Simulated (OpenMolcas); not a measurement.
**Cr²⁺ among point charges: CASSCF levels and susceptibility**

How does a field of 8 point charges split the states of Cr²⁺, and what χT follows?

The numbers are computed with OpenMolcas 26.06 (state-averaged CASSCF, spin-orbit coupling by RASSI with atomic mean-field integrals), except any that are marked as measured or tabulated.

1 further run of the same task is left out (it didn't finish).

## Step 1: Starting point

* Species: Cr²⁺ (chromium, Z = 24, 22 electrons)
* Basis: ANO-RCC-VTZP [6s5p3d2f1g], 59 functions
* Scalar Hamiltonian: DKH2, point nucleus
* Inactive shells: 1s 2s 2p 3s 3p
* Active space: 4 electrons in 5 orbitals (3d)
* Some configurations of this space: 3d4
* Orbitals: optimised for each spin and parity, averaged over all roots

Outer shells as boxes (Hund's rule):

3d4
```
3d [↑ ][↑ ][↑ ][↑ ][  ]
```

The ion sits among 8 point charges of -1.6 e arranged as a cube (Oh), 1.93 Å from the ion. The active orbitals were held to one l.

The work runs as a chain of OpenMolcas steps in one folder; each step below is one input file. Labels, J, g values, rates, χT and fits are worked out afterwards by a script from the matrices that RASSI stores. The input lists half of the charges; inversion (Group=XYZ) makes the rest.

## Step 2: Basis and integrals

The input, a.inp:

```
&GATEWAY
Coord
1

Cr 0.0 0.0 0.0
Basis=ANO-RCC-VTZP
Group=XYZ
NoMove
AngMom=0.0 0.0 0.0
AMFI
XField
4 Angstrom 0
1.114286 1.114286 1.114286 -1.600000
1.114286 1.114286 -1.114286 -1.600000
1.114286 -1.114286 1.114286 -1.600000
1.114286 -1.114286 -1.114286 -1.600000
&SEWARD
```

Command:

```
OMP_NUM_THREADS=1 MOLCAS_MEM=1689 MOLCAS_PROJECT=a pymolcas a.inp > a.log
```

The log of the run:

```text
Basis set label: CR.ANO-RCC...6S5P3D2F1G.

      Electronic valence basis set:
      ------------------
      Associated Effective Charge  24.000000 au
      Associated Actual Charge     24.000000 au
      Nuclear Model: Point charge

      Shell  nPrim  nBasis  Cartesian Spherical Contaminant
         s      21       6        X
         p      15       5        X
         d      10       3                 X
         f       6       2                 X
         g       4       1                 X
                  Relativistic Douglas-Kroll-Hess integrals:
                    - DKH order of Hamiltonian: 2
                    - DKH order of Properties : 0
                  Atomic mean-field integrals
```

## Step 3: Reference wave functions, quintets of even parity, 5 roots

The input, a.inp:

```
&RASSCF
FileOrb=start.orb
Symmetry=1
Spin=5
nActEl=4 0 0
Inactive=3 6
Ras2=5 0
CIRoot=5 5 1
SDav=5
CIMx=300
Iter=120 100
PrWF=0.3
OrbListing=Nothing
MaxOrb=0
SupSym
1
15 4 5 6 7 8 12 13 14 15 16 17 18 19 20 21
0
>>> COPY $Project.JobIph JOB001
```

Command:

```
OMP_NUM_THREADS=1 MOLCAS_MEM=1689 MOLCAS_PROJECT=a pymolcas a.inp > a.log
```

start.orb holds the contracted functions of the basis, ordered by shell, or the orbitals of the step before.

The log of the run, cut to the lines that bear on the results:

```text
[...]
      Number of active orbitals                  5
[...]
      Spin quantum number                      2.0
[...]
      Active orbitals                            5   0
[...]
      Number of CSFs                             5
      Number of root(s) required                 5
[...]
      Convergence after 12 iterations
[...]
      Natural orbitals and occupation numbers for root  1
      sym 1:   1.000000   1.000000   1.000000   0.000000   1.000000
      Natural orbitals and occupation numbers for root  2
      sym 1:  -0.000000   1.000000   1.000000   1.000000   1.000000
      Natural orbitals and occupation numbers for root  3
      sym 1:   1.000000   0.000000   1.000000   1.000000   1.000000
::    RASSCF root number  1 Total energy:  -1055.91558422
::    RASSCF root number  2 Total energy:  -1055.91558422
::    RASSCF root number  3 Total energy:  -1055.91558422
::    RASSCF root number  4 Total energy:  -1055.88833675
::    RASSCF root number  5 Total energy:  -1055.88833675
```

## Step 4: CASSCF: triplets of even parity, 45 roots

The input, a.inp:

```
&RASSCF
FileOrb=start.orb
Symmetry=1
Spin=3
nActEl=4 0 0
Inactive=3 6
Ras2=5 0
CIRoot=45 45 1
SDav=45
CIMx=300
Iter=120 100
PrWF=0.3
OrbListing=Nothing
MaxOrb=0
SupSym
1
15 4 5 6 7 8 12 13 14 15 16 17 18 19 20 21
0
>>> COPY $Project.JobIph JOB002
```

The log of the run, cut to the lines that bear on the results:

```text
[...]
      Number of active orbitals                  5
[...]
      Spin quantum number                      1.0
[...]
      Active orbitals                            5   0
[...]
      Number of CSFs                            45
      Number of root(s) required                45
[...]
      Convergence after 10 iterations
[...]
      Natural orbitals and occupation numbers for root  1
      sym 1:   0.131320   1.002257   0.088889   0.895150   1.882384
      Natural orbitals and occupation numbers for root  2
      sym 1:   1.746605   0.248192   0.778402   0.086340   1.140461
      Natural orbitals and occupation numbers for root  3
      sym 1:   0.087407   0.820611   1.091452   0.205857   1.794673
::    RASSCF root number  1 Total energy:  -1055.85147751
::    RASSCF root number  2 Total energy:  -1055.85147751
::    RASSCF root number  3 Total energy:  -1055.85147751
[...]
::    RASSCF root number 27 Total energy:  -1055.77364605
::    RASSCF root number 28 Total energy:  -1055.76727797
::    RASSCF root number 29 Total energy:  -1055.76727797
::    RASSCF root number 30 Total energy:  -1055.76727797
```

## Step 5: CASSCF: singlets of even parity, 50 roots

The input, a.inp:

```
&RASSCF
FileOrb=start.orb
Symmetry=1
Spin=1
nActEl=4 0 0
Inactive=3 6
Ras2=5 0
CIRoot=50 50 1
SDav=50
CIMx=300
Iter=120 100
PrWF=0.3
OrbListing=Nothing
MaxOrb=0
SupSym
1
15 4 5 6 7 8 12 13 14 15 16 17 18 19 20 21
0
>>> COPY $Project.JobIph JOB003
```

The log of the run, cut to the lines that bear on the results:

```text
[...]
      Number of active orbitals                  5
[...]
      Spin quantum number                      0.0
[...]
      Active orbitals                            5   0
[...]
      Number of CSFs                            50
      Number of root(s) required                50
[...]
      Convergence after 10 iterations
[...]
      Natural orbitals and occupation numbers for root  1
      sym 1:   0.052978   0.052978   1.920534   0.052978   1.920534
      Natural orbitals and occupation numbers for root  2
      sym 1:   0.033372   0.034116   1.939581   0.994579   0.998352
      Natural orbitals and occupation numbers for root  3
      sym 1:   0.033370   0.998336   0.994595   0.034102   1.939597
::    RASSCF root number  1 Total energy:  -1055.82961100
::    RASSCF root number  2 Total energy:  -1055.81093482
::    RASSCF root number  3 Total energy:  -1055.81093482
[...]
::    RASSCF root number 27 Total energy:  -1055.71083230
::    RASSCF root number 28 Total energy:  -1055.71083230
::    RASSCF root number 29 Total energy:  -1055.70972392
::    RASSCF root number 30 Total energy:  -1055.70110935
```

## Step 6: State interaction with spin-orbit coupling

The input, a.inp:

```
&RASSI
NrOfJobIphs=3 5 45 50
1 2 3 4 5
1 2 3 4 5 6 7 8 9 10 11 12 13 14 15 16 17 18 19 20 21 22 23 24 25 26 27
28 29 30 31 32 33 34 35 36 37 38 39 40 41 42 43 44 45
1 2 3 4 5 6 7 8 9 10 11 12 13 14 15 16 17 18 19 20 21 22 23 24 25 26 27
28 29 30 31 32 33 34 35 36 37 38 39 40 41 42 43 44 45 46 47 48 49 50
IphNames
JOB001
JOB002
JOB003
EJob
SpinOrbit
DIPRint=1.0
SOCoupling=1000.0
Subsets=2
Property=9
'ANGMOM' 1 'ANGMOM' 2 'ANGMOM' 3 'MLTPL  1' 1 'MLTPL  1' 2 'MLTPL  1' 3
'AMFI' 1 'AMFI' 2 'AMFI' 3
SOProperty=3
'ANGMOM' 1 'ANGMOM' 2 'ANGMOM' 3
```

Command:

```
OMP_NUM_THREADS=1 MOLCAS_MEM=1689 MOLCAS_PROJECT=a pymolcas a.inp > a.log
```

The log of the run, cut to the lines that bear on the results:

```text
SPIN-FREE ENERGIES:
  (Shifted by EMIN (a.u.) =      -1055.9155842224)
 SF State       Relative EMIN(au)   Rel lowest level(eV)    D:o, cm**(-1)      L_eff
     1             0.0000000000        0.0000000000              0.0000         2.0
     2             0.0000000000        0.0000000000              0.0000         2.0
     3             0.0000000000        0.0000000000              0.0000         2.0
     4             0.0272474729        0.7414415106           5980.1291         2.0
     5             0.0272474729        0.7414415106           5980.1291         2.0
     6             0.0641067087        1.7444324103          14069.7963         3.9
     7             0.0641067087        1.7444324103          14069.7963         3.9
     8             0.0641067087        1.7444324103          14069.7963         3.9
     9             0.0774726490        2.1081381756          17003.2811         4.4
    10             0.0774726490        2.1081381756          17003.2811         4.4
[...]
Eigenvalues of complex Hamiltonian:
   -----------------------------------
  (Shifted by EMIN (a.u.) =      -1055.9155842224)
 SO State       Relative EMIN(au)   Rel lowest level(eV)    D:o, cm**(-1)     J-value
     1            -0.0007182694        0.0000000000              0.0000         1.7
     2            -0.0006666355        0.0014050304             11.3323         1.8
     3            -0.0006666355        0.0014050304             11.3323         1.8
     4            -0.0006666355        0.0014050304             11.3323         1.8
     5            -0.0006228410        0.0025967401             20.9441         1.9
     6            -0.0006228410        0.0025967401             20.9441         1.8
     7            -0.0006228410        0.0025967401             20.9441         1.7
     8             0.0002147781        0.0253895160            204.7803         2.6
     9             0.0002147781        0.0253895160            204.7803         2.5
    10             0.0002419441        0.0261287406            210.7425         2.6
    11             0.0002419441        0.0261287406            210.7425         2.6
[...]
```

These steps took 26 s in all on 1 thread of Arm Neoverse V1, shared host.

Spin-free states, with their symmetry labels:

| state | degeneracy | E (cm-1) | free-ion L (%) |
| --- | --- | --- | --- |
| 5T2 | 3 | 0 | D (100) |
| 5E | 2 | 5980 | D (100) |
| 3T1 | 3 | 14070 | H (55) |
| 3T2 | 3 | 17003 | H (60) |
| 1A1 | 1 | 18869 | G (52) |
| 3T1 | 3 | 19184 | H (57) |
| 3T2 | 3 | 21334 | G (65) |
| 1T1 | 3 | 22968 | I (60) |
| 3E | 2 | 23262 | H (83) |
| 3T1 | 3 | 23328 | P (44) |
| 3T2 | 3 | 26959 | F (62) |
| 1T2 | 3 | 27443 | I (93) |
| 3E | 2 | 27462 | G (84) |
| 3A2 | 1 | 27545 | F (100) |
| 3T1 | 3 | 27933 | H (52) |
| 1E | 2 | 29365 | G (70) |
| 1A1 | 1 | 30736 | I (52) |
| 3A1 | 1 | 31152 | G (100) |
| 1T2 | 3 | 31616 | I (53) |
| 3T2 | 3 | 32549 | D (75) |
| 1T1 | 3 | 32894 | G (58) |
| 1A2 | 1 | 32983 | I (94) |
| 3T1 | 3 | 33690 | G (40) |
| 1E | 2 | 36560 | I (58) |

With spin-orbit coupling:

```csv
E (cm-1),Degeneracy,Label,2S+1
0.0,1,A1,5
11.3,3,T1,5
20.9,3,T2,5
204.8,2,E,5
210.7,3,T1,5
338.5,3,T2,5
6131,1,A2,5
6133,3,T2,5
6135,2,E,5
6137,3,T1,5
6138,1,A1,5
13942,1,A1,3
14116,3,T1,3
14315,2,E,3
14326,3,T2,3
17083,1,A2,3
17122,3,T2,3
17163,3,T1,3
17186,2,E,3
19021,1,A1,1
19317,3,T1,3
19319,2,E,3
19326,3,T2,3
19421,1,A1,3
```

The table of states holds 24 of 43 computed; the rest, higher up, is left out.

Powder χT (cm³ K/mol): 0.37 at 2 K, 0.87 at 5 K, 1.28 at 10 K, 1.50 at 20 K, 1.71 at 50 K, 1.98 at 100 K, 2.21 at 150 K, 2.39 at 200 K, 2.53 at 250 K, 2.63 at 300 K.

## Step 7: What came out

```
                                            quantity                            value
                                              method                           CASSCF
                              spin-free ground state  5T2, 3-fold in its orbital part
first state of the same spin within the active space                  5E at 5980 cm⁻¹
                                        lowest level                        1-fold A1
                                          next level                        11.3 cm⁻¹
                                         χT at 300 K                   2.63 cm³ K/mol
                           effective moment at 300 K                          4.58 μB
```

**Reading.** The spin-free ground state (5T2) comes to 100 % from free-ion D terms and keeps the highest spin of the shell. χT at 300 K is 2.63, against 3.01 cm³ K/mol for the spin alone, so spin-orbit coupling lowers it. An active space of the d shell alone favours high spin; real ions in strong fields can be low spin. The field of point charges can differ much from that of real complexes. With metal d orbitals alone active, the gaps between spin states are rough; where two lie within a few thousand cm-1, their order is open. Point charges carry no covalency, so the field is a model and not that of real ligands.
